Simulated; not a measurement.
# AlB2H8NSi: a spread of methods and bases, part 2 of 2

Gaussian basis; the settings change from run to run. Earlier steps stand in the parts before.

## (6) HSE06/6-31++G**

Set apart from the defaults: a point charge of -1.00 e beside it, D3(BJ) dispersion.

in.yaml reads:

```yaml
crystal:
  periodic: [false, false, false]
  atoms:
    - {symbol: B, position_ang: [-0.537733, -1.034782, -0.552770]}
    - {symbol: B, position_ang: [0.959835, -0.399918, -0.705267]}
    - {symbol: Si, position_ang: [1.413194, -1.493986, 0.740215]}
    - {symbol: Al, position_ang: [-0.341174, 0.956598, 0.481629]}
    - {symbol: N, position_ang: [-1.018306, 2.286274, -0.460916]}
    - {symbol: H, position_ang: [-1.165004, -1.401081, -1.502468]}
    - {symbol: H, position_ang: [-1.192158, -1.048399, 0.486552]}
    - {symbol: H, position_ang: [1.600624, -0.216681, -1.689367]}
    - {symbol: H, position_ang: [0.689404, -1.584750, 2.030020]}
    - {symbol: H, position_ang: [2.437301, -2.572318, 0.679405]}
    - {symbol: H, position_ang: [-0.364792, 1.038759, 2.057892]}
    - {symbol: H, position_ang: [-1.039148, 2.307373, -1.467853]}
    - {symbol: H, position_ang: [-1.421443, 3.128312, -0.082274]}
basis:
  gaussian: {orbitals: "6-31++G**", point_charges: [{charge: -1.00, position_ang: [7.279, 0.187, -0.800]}]}
hamiltonian: {xc: {name: HSE06}, dispersion: d3bj}
```

Launch:

```bash
$ dft run in.yaml --threads 4 --pin off --events-out ev --progress --plain --max-ram 10444MiB
```

The log of the run, cut to the lines that bear on the results:

```text
Functional definition: HSE06
  name "HSE06"
  cite "Heyd, Scuseria & Ernzerhof, J. Chem. Phys. 118, 8207 (2003) doi:10.1063/1.1564060"
  cite "Krukau, Vydrov, Izmaylov & Scuseria, J. Chem. Phys. 125, 224106 (2006) doi:10.1063/1.2404663"
  cite "Heyd & Scuseria, J. Chem. Phys. 120, 7274 (2004) doi:10.1063/1.1668634"
  cite "Ernzerhof & Perdew, J. Chem. Phys. 109, 3313 (1998) doi:10.1063/1.476928"
  cite "Perdew, Burke & Ernzerhof, Phys. Rev. Lett. 77, 3865 (1996) doi:10.1103/PhysRevLett.77.3865"
  parent pbe
[...]
  # The whole range is PBE's own exchange, as in plane waves. The composition of these papers is wPBEh.
[...]
1545 factors; their error is unknown
172 factors; integrals over basis functions are off by at most 7.0e-7 eV
[...]
mean field -17435.64367779 eV, -640.7480868548 hartree, gradient 2.7e-5 eV, S^2 0.000000; 0 other end points of the search recorded, 0 dependent functions left out
reference -17435.64378154 eV, -640.7480906677 hartree; 26, 26 occupied and 125, 125 virtual orbitals, 1545 factors
Total energy: -17435.87420132 eV, -640.7565584383 hartree
```

Wall time 2.2 s (4 threads of Arm Neoverse V2, shared host); peak memory 0.34 GiB.

## (7) revPBE0/6-31++G**

Set apart from the defaults: D3(BJ) with three-body dispersion, high accuracy.

Edit in.yaml of step 6 so:

```diff
@@ -17,3 +17,5 @@
 basis:
-  gaussian: {orbitals: "6-31++G**", point_charges: [{charge: -1.00, position_ang: [7.279, 0.187, -0.800]}]}
-hamiltonian: {xc: {name: HSE06}, dispersion: d3bj}
+  gaussian: {orbitals: "6-31++G**"}
+hamiltonian: {xc: {name: revPBE0}, dispersion: d3bjatm}
+accuracy: high
+output: {forces: true}
```

The command is unchanged.

The log of the run, cut to the lines that bear on the results:

```text
Functional definition: revPBE0
  name "revPBE0"
  cite "Zhang & Yang, Phys. Rev. Lett. 80, 890 (1998) doi:10.1103/PhysRevLett.80.890"
  cite "Adamo & Barone, J. Chem. Phys. 110, 6158 (1999) doi:10.1063/1.478522"
  cite "Perdew, Burke & Ernzerhof, Phys. Rev. Lett. 77, 3865 (1996) doi:10.1103/PhysRevLett.77.3865"
[...]
3200 factors; integrals over basis functions are off by at most 3.8e-9 eV
[...]
mean field -17442.42398327 eV, -640.9972584856 hartree, gradient 5.3e-8 eV, S^2 0.000000; 0 other end points of the search recorded, 0 dependent functions left out
[...]
reference -17442.42399034 eV, -640.9972587455 hartree; 26, 26 occupied and 125, 125 virtual orbitals, 3200 factors
Total energy: -17443.07261971 eV, -641.0210954350 hartree
Atom 0 at    -0.537733    -1.034782    -0.552770 Å, force    -0.163956    -0.097206     0.036537 eV/Å
[...]
Atom 3 at    -0.341174     0.956598     0.481629 Å, force     0.177121    -0.273521     0.250502 eV/Å
Atom 4 at    -1.018306     2.286274    -0.460916 Å, force    -0.147162     0.274172    -0.199910 eV/Å
Atom 5 at    -1.165004    -1.401081    -1.502468 Å, force    -0.016839    -0.010226    -0.039660 eV/Å
Atom 6 at    -1.192158    -1.048399     0.486552 Å, force    -0.039643    -0.015371    -0.002936 eV/Å
Atom 7 at     1.600624    -0.216681    -1.689367 Å, force     0.021672     0.005378    -0.043291 eV/Å
Atom 8 at     0.689404    -1.584750     2.030020 Å, force    -0.019375    -0.010405     0.035463 eV/Å
Atom 9 at     2.437301    -2.572318     0.679405 Å, force     0.023285    -0.041489    -0.003271 eV/Å
Atom 10 at    -0.364792     1.038759     2.057892 Å, force    -0.005545     0.004179     0.053486 eV/Å
Atom 11 at    -1.039148     2.307373    -1.467853 Å, force    -0.000199     0.002477    -0.133759 eV/Å
Atom 12 at    -1.421443     3.128312    -0.082274 Å, force    -0.056266     0.111289     0.050399 eV/Å
Dipole moment:     0.053925     0.063776     0.105341 e Å
```

Wall time 9.5 s (4 threads of Arm Neoverse V2, shared host); peak memory 0.77 GiB.

Largest force 0.411 eV/Å, dipole 0.65 D.

## (8) revPBE0/def2-SVPD

Edit in.yaml of step 7 so:

```diff
@@ -17,5 +17,3 @@
 basis:
-  gaussian: {orbitals: "6-31++G**"}
-hamiltonian: {xc: {name: revPBE0}, dispersion: d3bjatm}
-accuracy: high
-output: {forces: true}
+  gaussian: {orbitals: def2-SVPD}
+hamiltonian: {xc: {name: revPBE0}}
```

The command is unchanged.

The log of the run, cut to the lines that bear on the results:

```text
Functional definition: revPBE0
  name "revPBE0"
  cite "Zhang & Yang, Phys. Rev. Lett. 80, 890 (1998) doi:10.1103/PhysRevLett.80.890"
  cite "Adamo & Barone, J. Chem. Phys. 110, 6158 (1999) doi:10.1063/1.478522"
  cite "Perdew, Burke & Ernzerhof, Phys. Rev. Lett. 77, 3865 (1996) doi:10.1103/PhysRevLett.77.3865"
[...]
1495 factors; their error is unknown
[...]
mean field -17436.56681962 eV, -640.7820116914 hartree, gradient 1.9e-5 eV, S^2 0.000000; 0 other end points of the search recorded, 0 dependent functions left out
reference -17436.56687924 eV, -640.7820138827 hartree; 26, 26 occupied and 146, 146 virtual orbitals, 1495 factors
Total energy: -17436.56687924 eV, -640.7820138827 hartree
```

Run time: 2.4 s. Hardware: 4 threads of Arm Neoverse V2, shared host; peak memory 0.33 GiB.

## (9) SPW92/6-31++G**

This run has a point charge of -1.00 e beside it.

Edit in.yaml of step 8 so:

```diff
@@ -17,3 +17,4 @@
 basis:
-  gaussian: {orbitals: def2-SVPD}
-hamiltonian: {xc: {name: revPBE0}}
+  gaussian: {orbitals: "6-31++G**", point_charges: [{charge: -1.00, position_ang: [5.610, -0.647, -0.477]}]}
+hamiltonian: {xc: {name: SPW92}}
+output: {forces: true}
```

Launched as before.

The log of the run, cut to the lines that bear on the results:

```text
Functional definition: SPW92
  name "SPW92"
  cite "Dirac, Proc. Camb. Phil. Soc. 26, 376 (1930) doi:10.1017/S0305004100016108"
  cite "Slater, Phys. Rev. 81, 385 (1951) doi:10.1103/PhysRev.81.385"
  cite "Perdew & Wang, Phys. Rev. B 45, 13244 (1992) doi:10.1103/PhysRevB.45.13244"
[...]
1508 factors; their error is unknown
[...]
mean field -17357.03024150 eV, -637.8590963574 hartree, gradient 3.8e-5 eV, S^2 0.000000; 0 other end points of the search recorded, 0 dependent functions left out
[...]
reference -17357.03033502 eV, -637.8590997943 hartree; 26, 26 occupied and 125, 125 virtual orbitals, 1508 factors
Total energy: -17357.03033502 eV, -637.8590997943 hartree
Atom 0 at    -0.537733    -1.034782    -0.552770 Å, force     0.372250     0.295934     0.176480 eV/Å
Atom 1 at     0.959835    -0.399918    -0.705267 Å, force    -0.497808     0.106741     0.110400 eV/Å
[...]
Atom 3 at    -0.341174     0.956598     0.481629 Å, force     0.520971    -0.847918    -0.160357 eV/Å
Atom 4 at    -1.018306     2.286274    -0.460916 Å, force    -0.075874    -0.085202     0.176214 eV/Å
Atom 5 at    -1.165004    -1.401081    -1.502468 Å, force    -0.222059    -0.112982    -0.243884 eV/Å
Atom 6 at    -1.192158    -1.048399     0.486552 Å, force    -0.180215    -0.033249     0.202311 eV/Å
Atom 7 at     1.600624    -0.216681    -1.689367 Å, force     0.197231     0.036243    -0.137524 eV/Å
Atom 8 at     0.689404    -1.584750     2.030020 Å, force    -0.264202     0.012274     0.286612 eV/Å
Atom 9 at     2.437301    -2.572318     0.679405 Å, force     0.067219    -0.161626    -0.060983 eV/Å
Atom 10 at    -0.364792     1.038759     2.057892 Å, force    -0.096720     0.064985     0.211597 eV/Å
Atom 11 at    -1.039148     2.307373    -1.467853 Å, force     0.059438    -0.063916    -0.664115 eV/Å
Atom 12 at    -1.421443     3.128312    -0.082274 Å, force    -0.225110     0.549016     0.290369 eV/Å
Dipole moment:     0.488367     0.010345     0.065399 e Å
```

Run time: 1.4 s. Hardware: 4 threads of Arm Neoverse V2, shared host.

Largest force 1.008 eV/Å, dipole 2.37 D.

## (10) LC-wPBE/aug-cc-pVTZ

Options: charge +1, multiplicity 2, coordinates scaled by 1.25.

in.yaml reads:

```yaml
crystal:
  periodic: [false, false, false]
  atoms:
    - {symbol: B, position_ang: [-0.672166, -1.293478, -0.690963]}
    - {symbol: B, position_ang: [1.199794, -0.499898, -0.881583]}
    - {symbol: Si, position_ang: [1.766492, -1.867483, 0.925269]}
    - {symbol: Al, position_ang: [-0.426468, 1.195747, 0.602036]}
    - {symbol: N, position_ang: [-1.272882, 2.857842, -0.576145]}
    - {symbol: H, position_ang: [-1.456255, -1.751351, -1.878084]}
    - {symbol: H, position_ang: [-1.490198, -1.310499, 0.608189]}
    - {symbol: H, position_ang: [2.000780, -0.270851, -2.111708]}
    - {symbol: H, position_ang: [0.861755, -1.980937, 2.537526]}
    - {symbol: H, position_ang: [3.046627, -3.215397, 0.849257]}
    - {symbol: H, position_ang: [-0.455990, 1.298449, 2.572364]}
    - {symbol: H, position_ang: [-1.298935, 2.884216, -1.834816]}
    - {symbol: H, position_ang: [-1.776804, 3.910390, -0.102842]}
basis:
  gaussian: {orbitals: aug-cc-pVTZ}
total_charge: 1
magnetization: {spin_polarized: true, initial_magnetization: 1}
hamiltonian: {xc: {name: LC-wPBE}}
output: {forces: true}
```

Same command.

The log of the run, cut to the lines that bear on the results:

```text
Functional definition: LC-wPBE
  name "LC-wPBE"
  cite "Vydrov & Scuseria, J. Chem. Phys. 125, 234109 (2006) doi:10.1063/1.2409292"
  cite "Heyd & Scuseria, J. Chem. Phys. 120, 7274 (2004) doi:10.1063/1.1668634"
  cite "Ernzerhof & Perdew, J. Chem. Phys. 109, 3313 (1998) doi:10.1063/1.476928"
  cite "Perdew, Burke & Ernzerhof, Phys. Rev. Lett. 77, 3865 (1996) doi:10.1103/PhysRevLett.77.3865"
  parent pbe
[...]
1873 factors; their error is unknown
1048 factors; integrals over basis functions are off by at most 3.2e-5 eV
[...]
mean field -17422.54260198 eV, -640.2666311991 hartree, gradient 5.8e-5 eV, S^2 0.780204; 4 other end points of the search recorded, 0 dependent functions left out
[...]
reference -17422.54260199 eV, -640.2666311996 hartree; 26, 25 occupied and 396, 397 virtual orbitals, 1873 factors
Total energy: -17422.54260199 eV, -640.2666311996 hartree
[...]
Atom 3 at    -0.426468     1.195747     0.602036 Å, force    -1.739791     3.132069    -0.470071 eV/Å
Atom 4 at    -1.272882     2.857842    -0.576145 Å, force    -0.395709     0.842503    -1.179009 eV/Å
Atom 5 at    -1.456255    -1.751351    -1.878084 Å, force     2.302107     1.061952     3.018177 eV/Å
Atom 6 at    -1.490198    -1.310499     0.608189 Å, force     2.130694     0.170793    -2.861893 eV/Å
Atom 7 at     2.000780    -0.270851    -2.111708 Å, force    -1.993252    -0.509423     3.492452 eV/Å
Atom 8 at     0.861755    -1.980937     2.537526 Å, force     1.636695     0.308338    -2.987792 eV/Å
Atom 9 at     3.046627    -3.215397     0.849257 Å, force    -2.357768     2.476648     0.165750 eV/Å
Atom 10 at    -0.455990     1.298449     2.572364 Å, force     0.216356    -0.400113    -2.918367 eV/Å
Atom 11 at    -1.298935     2.884216    -1.834816 Å, force     0.103892    -0.076003     5.731637 eV/Å
Atom 12 at    -1.776804     3.910390    -0.102842 Å, force     2.309183    -4.804355    -2.070334 eV/Å
Dipole moment:     0.507909    -0.713711     0.247284 e Å
```

It took 38 s on 4 threads of Arm Neoverse V2, shared host; peak memory 2 GiB.

Largest force 5.733 eV/Å, ⟨S²⟩ 0.780.

## (11) The runs in one table

```csv
level,charge,multiplicity,geometry,functions,energy (eV),time
revPBE0/ANO-RCC-VTZP,0,1,relaxed,270,-17474.668,4.8 min
HSE06/STO-3G,0,1,scaled,41,-17227.401,0.85 s
B97M-V/cc-pVTZ-DK,0,3,relaxed,270,-17472.329,35 s
PBE-QIDH/def2-SVPD,1,2,relaxed,172,-17415.004,29 s
HSE06/6-31++G**,0,1,"relaxed, point charge",151,-17435.874,2.2 s
revPBE0/6-31++G**,0,1,relaxed,151,-17443.073,9.5 s
revPBE0/def2-SVPD,0,1,relaxed,172,-17436.567,2.4 s
SPW92/6-31++G**,0,1,"relaxed, point charge",151,-17357.030,1.4 s
LC-wPBE/aug-cc-pVTZ,1,2,scaled,422,-17422.543,38 s
```

## (12) Outcome

This closing draws on all 2 parts.

| quantity | value |
| --- | --- |
| runs | 9 |
| quickest | HSE06/STO-3G, 0.85 s |
| slowest | revPBE0/ANO-RCC-VTZP, 4.8 min |
| spread of total energies, same state and geometry | 38.1 eV |
| dipole, same state and geometry | 0.65 to 0.65 D |

What this shows: Run time spans a factor of 341, from HSE06/STO-3G to revPBE0/ANO-RCC-VTZP. The jobs differ in tasks and options as well as level. The totals spread over 38 eV; they can't be compared across methods or bases. Some of these runs are scalar-relativistic and others not, which shifts the totals of all-electron atoms past neon by eV; core potentials, where a basis has them, take the core out of the total altogether. At the PBE0-D4/def2-TZVP geometry and in the same state, runs without warnings or point charges leave forces up to 0.41 eV/Å (revPBE0/6-31++G**), against 7.2 eV/Å where the atoms were moved.
